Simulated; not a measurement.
**SiGeHO (quartet): one geometry, many settings**

Aim: run SiGeHO (quartet) at one geometry under a spread of methods and options, and see what each costs and gives.

Program: an electronic-structure code, Gaussian basis. Level of theory: the settings change from run to run. These are calculated values, not measurements.

28 further runs of the same task are left out: 13 that didn't finish, 15 set aside as unsound or not needed. Runs told in other sessions of the task aren't counted.

**1. The system**

The geometry is a PBE0/def2-TZVP stationary point (not a proven minimum). No spin-orbit coupling is included. The filled d shell of Ge may be among the frozen orbitals whatever the setting's name suggests.

4 atoms, charge 0, spin multiplicity 4.

Atoms are counted from 1 here; the program's logs count them from 0.

Bond lengths: Ge1–Si2 2.367 Å, Ge1–H4 1.571 Å, Si2–O3 1.578 Å. Angles: Si2–Ge1–H4 126.9°, Ge1–Si2–O3 76.8°.

**2. HF (UHF)/cc-pVDZ**

in.yaml reads:

```yaml
crystal:
  periodic: [false, false, false]
  atoms:
    - {symbol: Ge, position_ang: [0.000000, -0.041029, 0.851607]}
    - {symbol: Si, position_ang: [0.000000, 0.618777, -1.421905]}
    - {symbol: O, position_ang: [0.000000, -0.956801, -1.503152]}
    - {symbol: H, position_ang: [0.000000, 0.902764, 2.107007]}
basis:
  gaussian: {orbitals: cc-pVDZ}
magnetization: {spin_polarized: true, initial_magnetization: 3}
hamiltonian: {xc: hf}
output: {forces: true, orbitals: {seedname: orbitals}}
```

Command:

```
$ dft run in.yaml --threads 1 --pin off --events-out ev --progress --plain --max-ram 2393MiB
```

What it wrote:

```text
Functional definition: HF
  name "HF"
  cite "Fock, Z. Phys. 61, 126 (1930) doi:10.1007/BF01340294"
  parent pbe
  exchange = exact_x
  correlation = 0
683 factors; integrals over basis functions are off by at most 1.2e-3 eV
mean field evaluation 1: about -66380.5849 eV, gradient 2.9e1 eV
mean field evaluation 2: about -66380.5922 eV, gradient 2.9e1 eV
mean field evaluation 4: about -66385.2266 eV, gradient 3.4e0 eV
mean field evaluation 8: about -66385.6740 eV, gradient 5.4e-1 eV
mean field evaluation 16: about -66385.7050 eV, gradient 1.9e-5 eV
mean field evaluation 32: about -66385.6287 eV, gradient 6.6e-1 eV
mean field evaluation 64: about -66381.5959 eV, gradient 1.9e0 eV
mean field -66385.70499921 eV, -2439.6296608740 hartree, gradient 1.9e-5 eV, S^2 3.807360; 1 other end points of the search recorded, 0 dependent functions left out
the calculation of the forces begins
reference -66385.70499921 eV, -2439.6296608740 hartree; 29, 26 occupied and 35, 38 virtual orbitals, 683 factors
Total energy: -66385.70499921 eV, -2439.6296608740 hartree
Atom 0 at     0.000000    -0.041029     0.851607 Å, force    -0.000000     0.179419     1.070329 eV/Å
Atom 1 at     0.000000     0.618777    -1.421905 Å, force    -0.000000     1.844046    -0.311720 eV/Å
Atom 2 at     0.000000    -0.956801    -1.503152 Å, force     0.000000    -1.831941    -0.431564 eV/Å
Atom 3 at     0.000000     0.902764     2.107007 Å, force    -0.000000    -0.191523    -0.327045 eV/Å
Dipole moment:     0.000000     0.346303     0.028646 e Å
```

It took 3.7 s on 1 thread of Arm Neoverse V1, shared host.

From the report: ⟨S²⟩ of the determinant 3.807 (pure quartet: 3.75).

**3. NEVPT2(5,6)/STO-3G**

in.yaml: that of step 2 with these lines changed.

```diff
@@ -8,5 +8,5 @@
 basis:
-  gaussian: {orbitals: cc-pVDZ}
-magnetization: {spin_polarized: true, initial_magnetization: 3}
-hamiltonian: {xc: hf}
-output: {forces: true, orbitals: {seedname: orbitals}}
+  gaussian: {orbitals: STO-3G}
+magnetization: {spin_polarized: false, initial_magnetization: 3}
+correlation: {method: sc_nevpt2, electrons: valence, active_space: {window: {electrons: 5, orbitals: 6}}}
+output: {forces: true}
```

Same command.

What it wrote, shortened:

```text
Functional definition: HF
  name "HF"
  cite "Fock, Z. Phys. 61, 126 (1930) doi:10.1007/BF01340294"
  parent pbe
[...]
358 factors; integrals over basis functions are off by at most 4.2e-5 eV
[...]
mean field -65624.66003389 eV, -2411.6617742533 hartree, gradient 6.8e-7 eV, S^2 3.750000; 2 other end points of the search recorded, 0 dependent functions left out
reference -65624.66003389 eV, -2411.6617742533 hartree; 29, 26 occupied and 4, 7 virtual orbitals, 358 factors
state -65625.17433978 eV, -2411.6806746459 hartree
state -65625.17433978 eV, -2411.6806746459 hartree; corrected -65626.96731712 eV, -2411.7465653478 hartree
state -65625.07217489 eV, -2411.6769201556 hartree
state -65625.07217489 eV, -2411.6769201556 hartree; corrected -65626.86434477 eV, -2411.7427811839 hartree
state -65625.17433978 eV, -2411.6806746459 hartree; corrected -65626.96731712 eV, -2411.7465653478 hartree
[...]
Total energy: -65626.96731712 eV, -2411.7465653478 hartree
Atom 0 at     0.000000    -0.041029     0.851607 Å, force     0.000000     1.343868     1.328728 eV/Å
Atom 1 at     0.000000     0.618777    -1.421905 Å, force    -0.000000     2.139955     0.774114 eV/Å
Atom 2 at     0.000000    -0.956801    -1.503152 Å, force     0.000000    -2.443130    -0.567418 eV/Å
Atom 3 at     0.000000     0.902764     2.107007 Å, force    -0.000000    -1.040694    -1.535424 eV/Å
Dipole moment:     0.000000     0.116630    -0.158073 e Å
```

Wall time 3.4 s (1 thread of Arm Neoverse V1, shared host).

From the report: 55 determinants; active occupations 1.97, 1.00, 1.00, 1.00, 0.03, 0.00.

**4. MP2 on UHF/cc-pVDZ**

in.yaml reads:

```yaml
crystal:
  periodic: [false, false, false]
  atoms:
    - {symbol: Ge, position_ang: [0.000000, -0.041029, 0.851607]}
    - {symbol: Si, position_ang: [0.000000, 0.618777, -1.421905]}
    - {symbol: O, position_ang: [0.000000, -0.956801, -1.503152]}
    - {symbol: H, position_ang: [0.000000, 0.902764, 2.107007]}
basis:
  gaussian: {orbitals: cc-pVDZ}
magnetization: {spin_polarized: true, initial_magnetization: 3}
correlation: {method: mp2, electrons: valence}
output: {forces: true}
```

Same command.

What it wrote, shortened:

```text
Functional definition: HF
  name "HF"
  cite "Fock, Z. Phys. 61, 126 (1930) doi:10.1007/BF01340294"
  parent pbe
[...]
683 factors; integrals over basis functions are off by at most 1.2e-3 eV
[...]
mean field -66385.70499921 eV, -2439.6296608740 hartree, gradient 1.9e-6 eV, S^2 3.807360; 6 other end points of the search recorded, 0 dependent functions left out
15 core orbitals not correlated: weight in the atoms' cores, before any rotation towards them, 1.000 or more for the frozen orbitals, at most 0.000 for the correlated occupied ones
reference -66385.70499921 eV, -2439.6296608740 hartree; 14, 11 occupied and 35, 38 virtual orbitals, 683 factors
second order -8.70386030 eV of doubles, -0.00000000 eV of singles
[...]
Total energy: -66394.40885951 eV, -2439.9495218404 hartree
Atom 0 at     0.000000    -0.041029     0.851607 Å, force     0.000000    -0.451144     0.486166 eV/Å
Atom 1 at     0.000000     0.618777    -1.421905 Å, force    -0.000000    -0.023236    -0.889851 eV/Å
Atom 2 at     0.000000    -0.956801    -1.503152 Å, force     0.000000     0.579368     0.665271 eV/Å
Atom 3 at     0.000000     0.902764     2.107007 Å, force    -0.000000    -0.104989    -0.261586 eV/Å
Dipole moment:    -0.000000     0.525155     0.182499 e Å
```

Run time: 7 s. Hardware: 1 thread of Arm Neoverse V1, shared host.

From the report: ⟨S²⟩ of the determinant 3.807 (pure quartet: 3.75).

**5. BCCD(T)/STO-3G**

in.yaml: that of step 4 with these lines changed.

```diff
@@ -8,5 +8,6 @@
 basis:
-  gaussian: {orbitals: cc-pVDZ}
-magnetization: {spin_polarized: true, initial_magnetization: 3}
-correlation: {method: mp2, electrons: valence}
-output: {forces: true}
+  gaussian: {orbitals: STO-3G}
+magnetization: {spin_polarized: false, initial_magnetization: 3}
+hamiltonian: {xc: {name: r2SCAN}}
+correlation: {method: bccd_t, electrons: outside_noble_gas, diis_vectors: 1}
+scf: {lower_state_search: off}
```

Launched as before.

What it wrote, shortened:

```text
Functional definition: r2SCAN
  name "r2SCAN"
  cite "Furness, Kaplan, Ning, Perdew & Sun, J. Phys. Chem. Lett. 11, 8208 (2020) doi:10.1021/acs.jpclett.0c02405"
  cite "Furness, Kaplan, Ning, Perdew & Sun, J. Phys. Chem. Lett. 11, 9248 (2020) doi:10.1021/acs.jpclett.0c03077"
  parent r2scan
[...]
358 factors; integrals over basis functions are off by at most 4.2e-5 eV
[...]
mean field -65683.82148357 eV, -2413.8359174280 hartree, gradient 2.6e-6 eV, S^2 3.750000; 0 other end points of the search recorded, 0 dependent functions left out
20 core orbitals not correlated, not the lowest: weight in the atoms' cores, before any rotation towards them, 0.779 or more for the frozen orbitals, at most 0.040 for the correlated occupied ones
reference -65622.07906786 eV, -2411.5669255011 hartree; 9, 6 occupied and 4, 7 virtual orbitals, 358 factors
second order -3.62734524 eV of doubles, -0.52323324 eV of singles
cycle   1  -3.62843618 eV  change    5.1e-1 eV  update   1.7e-1
[...]
cycle  24  -4.18159050 eV  change   -1.0e-5 eV  update   1.7e-5
perturbative correction -0.24662279 eV, -0.0090632205 hartree
Total energy: -65626.50728116 eV, -2411.7296593381 hartree
Checks for a lower state left out: stability, starts, cluster_reference, orbital_swaps, neighbouring_geometries, increment
```

It took 3 s on 1 thread of Arm Neoverse V1, shared host.

From the report: correlation -4.4282 eV; largest double amplitude 0.10.

**6. BCCD(T) on UHF/6-31G**

in.yaml reads:

```yaml
crystal:
  periodic: [false, false, false]
  atoms:
    - {symbol: Ge, position_ang: [0.000000, -0.041029, 0.851607]}
    - {symbol: Si, position_ang: [0.000000, 0.618777, -1.421905]}
    - {symbol: O, position_ang: [0.000000, -0.956801, -1.503152]}
    - {symbol: H, position_ang: [0.000000, 0.902764, 2.107007]}
basis:
  gaussian: {orbitals: 6-31G}
magnetization: {spin_polarized: true, initial_magnetization: 3}
hamiltonian: {pseudopotentials: {relativity: none}}
correlation: {method: bccd_t, electrons: outside_noble_gas, diis_vectors: 2}
scf: {omitted_lower_state_checks: [cluster_reference]}
output: {forces: true}
```

Same command.

What it wrote, shortened:

```text
Functional definition: HF
  name "HF"
  cite "Fock, Z. Phys. 61, 126 (1930) doi:10.1007/BF01340294"
  parent pbe
[...]
498 factors; integrals over basis functions are off by at most 4.2e-4 eV
[...]
mean field -66374.80020965 eV, -2439.2289172490 hartree, gradient 1.1e-6 eV, S^2 3.788124; 7 other end points of the search recorded, 0 dependent functions left out
20 core orbitals not correlated: weight in the atoms' cores, before any rotation towards them, 0.998 or more for the frozen orbitals, at most 0.001 for the correlated occupied ones
reference -66374.80020965 eV, -2439.2289172490 hartree; 9, 6 occupied and 24, 27 virtual orbitals, 498 factors
second order -5.00613617 eV of doubles, -0.00000000 eV of singles
cycle   1  -5.29413014 eV  change   -2.9e-1 eV  update   1.3e-1
[...]
cycle  36  -5.83574510 eV  change   -2.8e-7 eV  update   3.3e-7
perturbative correction -0.30674470 eV, -0.0112726597 hartree
[...]
Total energy: -66380.94269944 eV, -2439.4546495854 hartree
Atom 0 at     0.000000    -0.041029     0.851607 Å, force     0.000000    -0.483835     1.315927 eV/Å
Atom 1 at     0.000000     0.618777    -1.421905 Å, force     0.000000     4.837195    -1.045008 eV/Å
Atom 2 at     0.000000    -0.956801    -1.503152 Å, force    -0.000000    -4.546600    -0.482110 eV/Å
Atom 3 at     0.000000     0.902764     2.107007 Å, force    -0.000000     0.193241     0.211191 eV/Å
Dipole moment:    -0.000000     0.516095     0.149231 e Å
Checks for a lower state left out: cluster_reference
```

Run time: 9 s. Hardware: 1 thread of Arm Neoverse V1, shared host.

From the report: ⟨S²⟩ of the determinant 3.788 (pure quartet: 3.75); correlation -6.1425 eV; largest double amplitude 0.06.

**7. CCSD on UHF/cc-pVDZ**

in.yaml reads:

```yaml
crystal:
  periodic: [false, false, false]
  atoms:
    - {symbol: Ge, position_ang: [0.000000, -0.041029, 0.851607]}
    - {symbol: Si, position_ang: [0.000000, 0.618777, -1.421905]}
    - {symbol: O, position_ang: [0.000000, -0.956801, -1.503152]}
    - {symbol: H, position_ang: [0.000000, 0.902764, 2.107007]}
basis:
  gaussian: {orbitals: cc-pVDZ}
magnetization: {spin_polarized: true, initial_magnetization: 3}
correlation: {method: ccsd, electrons: outside_noble_gas}
```

Same command.

What it wrote, shortened:

```text
Functional definition: HF
  name "HF"
  cite "Fock, Z. Phys. 61, 126 (1930) doi:10.1007/BF01340294"
  parent pbe
[...]
683 factors; integrals over basis functions are off by at most 1.2e-3 eV
[...]
mean field -66385.70499921 eV, -2439.6296608740 hartree, gradient 1.9e-6 eV, S^2 3.807360; 9 other end points of the search recorded, 0 dependent functions left out
determinant -66385.70499921 eV, -2439.6296608740 hartree, with singles and doubles -66395.01237979 eV, -2439.9717008015 hartree
determinant -66383.62572805 eV, -2439.5532490682 hartree, with singles and doubles -66392.19117915 eV, -2439.8680235904 hartree
determinant -66383.10908499 eV, -2439.5342627860 hartree, with singles and doubles -66392.11061502 eV, -2439.8650629132 hartree
determinant -66382.94497625 eV, -2439.5282319010 hartree, with singles and doubles -66392.10304320 eV, -2439.8647846540 hartree
determinant -66382.44457898 eV, -2439.5098426407 hartree, with singles and doubles -66391.87354997 eV, -2439.8563509330 hartree
20 core orbitals not correlated: weight in the atoms' cores, before any rotation towards them, 0.999 or more for the frozen orbitals, at most 0.000 for the correlated occupied ones
reference -66385.70499921 eV, -2439.6296608740 hartree; 9, 6 occupied and 35, 38 virtual orbitals, 683 factors
second order -8.20057495 eV of doubles, -0.00000000 eV of singles
cycle   1  -9.30760936 eV  change   -2.3e-4 eV  update   5.1e-3
[...]
cycle  10  -9.31898146 eV  change   -9.0e-6 eV  update   1.1e-5
Total energy: -66395.02398067 eV, -2439.9721271260 hartree
```

Wall time 19 s (1 thread of Arm Neoverse V1, shared host).

From the report: ⟨S²⟩ of the determinant 3.807 (pure quartet: 3.75); correlation -9.3190 eV; T1 0.049; largest double amplitude 0.06.

**8. MP2 on UHF/cc-pVDZ**

in.yaml: that of step 7 with these lines changed.

```diff
@@ -10,2 +10,2 @@
 magnetization: {spin_polarized: true, initial_magnetization: 3}
-correlation: {method: ccsd, electrons: outside_noble_gas}
+correlation: {method: mp2, electrons: outside_noble_gas}
```

Same command.

What it wrote, shortened:

```text
Functional definition: HF
  name "HF"
  cite "Fock, Z. Phys. 61, 126 (1930) doi:10.1007/BF01340294"
  parent pbe
[...]
683 factors; integrals over basis functions are off by at most 1.2e-3 eV
[...]
mean field -66385.70499921 eV, -2439.6296608740 hartree, gradient 1.9e-6 eV, S^2 3.807360; 6 other end points of the search recorded, 0 dependent functions left out
20 core orbitals not correlated: weight in the atoms' cores, before any rotation towards them, 0.999 or more for the frozen orbitals, at most 0.000 for the correlated occupied ones
reference -66385.70499921 eV, -2439.6296608740 hartree; 9, 6 occupied and 35, 38 virtual orbitals, 683 factors
second order -8.20057495 eV of doubles, -0.00000000 eV of singles
Total energy: -66393.90557416 eV, -2439.9310264448 hartree
```

It took 4.9 s on 1 thread of Arm Neoverse V1, shared host.

From the report: ⟨S²⟩ of the determinant 3.807 (pure quartet: 3.75).

**9. CCSD(T) on UHF/cc-pVDZ**

in.yaml: that of step 8 with these lines changed.

```diff
@@ -10,2 +10,3 @@
 magnetization: {spin_polarized: true, initial_magnetization: 3}
-correlation: {method: mp2, electrons: outside_noble_gas}
+correlation: {method: ccsd_t, electrons: valence}
+scf: {omitted_lower_state_checks: [cluster_reference]}
```

Launched as before.

What it wrote, shortened:

```text
Functional definition: HF
  name "HF"
  cite "Fock, Z. Phys. 61, 126 (1930) doi:10.1007/BF01340294"
  parent pbe
[...]
683 factors; integrals over basis functions are off by at most 1.2e-3 eV
[...]
mean field -66385.70499921 eV, -2439.6296608740 hartree, gradient 1.9e-6 eV, S^2 3.807360; 6 other end points of the search recorded, 0 dependent functions left out
15 core orbitals not correlated: weight in the atoms' cores, before any rotation towards them, 1.000 or more for the frozen orbitals, at most 0.000 for the correlated occupied ones
reference -66385.70499921 eV, -2439.6296608740 hartree; 14, 11 occupied and 35, 38 virtual orbitals, 683 factors
second order -8.70386030 eV of doubles, -0.00000000 eV of singles
cycle   1  -9.10999018 eV  change   -4.1e-1 eV  update   1.3e-1
[...]
cycle  15  -9.80372226 eV  change    2.0e-5 eV  update   1.1e-5
perturbative correction -0.38963225 eV, -0.0143187212 hartree
Total energy: -66395.89835372 eV, -2440.0042597429 hartree
Checks for a lower state left out: cluster_reference
```

Run time: 8.5 s. Hardware: 1 thread of Arm Neoverse V1, shared host.

From the report: ⟨S²⟩ of the determinant 3.807 (pure quartet: 3.75); correlation -10.1934 eV; T1 0.038; largest double amplitude 0.06.

**10. HF (UHF)/cc-pVDZ**

in.yaml: that of step 9 with these lines changed.

```diff
@@ -8,5 +8,6 @@
 basis:
-  gaussian: {orbitals: cc-pVDZ}
+  gaussian: {orbitals: cc-pVDZ, fitting: {mean_field: def2-universal-jkfit}}
 magnetization: {spin_polarized: true, initial_magnetization: 3}
-correlation: {method: ccsd_t, electrons: valence}
-scf: {omitted_lower_state_checks: [cluster_reference]}
+hamiltonian: {xc: hf}
+scf: {lower_state_search: off}
+output: {orbitals: {seedname: orbitals}}
```

Same command.

What it wrote:

```text
Functional definition: HF
  name "HF"
  cite "Fock, Z. Phys. 61, 126 (1930) doi:10.1007/BF01340294"
  parent pbe
  exchange = exact_x
  correlation = 0
these checks for a lower state are left out or cut short: stability, starts, cluster_reference, orbital_swaps, neighbouring_geometries, increment
489 factors; integrals over basis functions are off by at most 3.8e-1 eV
mean field evaluation 1: about -66380.5914 eV, gradient 2.9e1 eV
mean field evaluation 2: about -66380.7747 eV, gradient 3.3e1 eV
mean field evaluation 4: about -66385.5003 eV, gradient 1.8e0 eV
mean field evaluation 8: about -66385.6941 eV, gradient 2.8e-1 eV
mean field -66385.70201804 eV, -2439.6295513180 hartree, gradient 1.7e-6 eV, S^2 3.807345; 0 other end points of the search recorded, 0 dependent functions left out
reference -66385.70201804 eV, -2439.6295513180 hartree; 29, 26 occupied and 35, 38 virtual orbitals, 489 factors
Total energy: -66385.70201804 eV, -2439.6295513180 hartree
Checks for a lower state left out: stability, starts, cluster_reference, orbital_swaps, neighbouring_geometries, increment
```

Wall time 0.69 s (1 thread of Arm Neoverse V1, shared host).

From the report: ⟨S²⟩ of the determinant 3.807 (pure quartet: 3.75).

**11. All runs side by side**

Where basis and cores are those of an earlier UCCSDT(Q)/cc-pVDZ run (-66395.4978 eV), and the records show the same count of frozen orbitals and kind of state, the miss against it is given; a blank cell means that this couldn't be shown.

| level | correlated | functions | energy (eV) | from UCCSDT(Q) (meV) | time |
| --- | --- | --- | --- | --- | --- |
| HF (UHF)/cc-pVDZ |  | 64 | -66385.7050 | 9792.8 | 3.7 s |
| NEVPT2(5,6)/STO-3G | valence | 33 | -65626.9673 |  | 3.4 s |
| MP2 on UHF/cc-pVDZ | valence | 64 | -66394.4089 |  | 7 s |
| BCCD(T)/STO-3G (on r2SCAN orbitals) | outside noble gas | 33 | -65626.5073 |  | 3 s |
| BCCD(T) on UHF/6-31G | outside noble gas | 53 | -66380.9427 |  | 9 s |
| CCSD on UHF/cc-pVDZ | outside noble gas | 64 | -66395.0240 | 473.9 | 19 s |
| MP2 on UHF/cc-pVDZ | outside noble gas | 64 | -66393.9056 | 1592.3 | 4.9 s |
| CCSD(T) on UHF/cc-pVDZ | valence | 64 | -66395.8984 |  | 8.5 s |
| HF (UHF)/cc-pVDZ |  | 64 | -66385.7020 | 9795.8 | 0.69 s |

**12. Results**

```
quantity                      value
    runs                          9
quickest   HF (UHF)/cc-pVDZ, 0.69 s
 slowest  CCSD on UHF/cc-pVDZ, 19 s
```

What this shows: Total energies in different bases, with other cores or another treatment of relativity can't be set against each other. «valence» and «outside noble gas» are the program's key words; the logs give how many orbitals each freezes, and for Ga to Kr the 3d shell needn't follow the word's plain sense. CCSD on UHF/cc-pVDZ took 27 times as long as HF (UHF)/cc-pVDZ; the jobs differ in more than the method. Among the correlated runs with a miss given, it spans +474 to +1592 meV. Hartree-Fock, CASSCF and CASCI lack dynamic correlation by design.
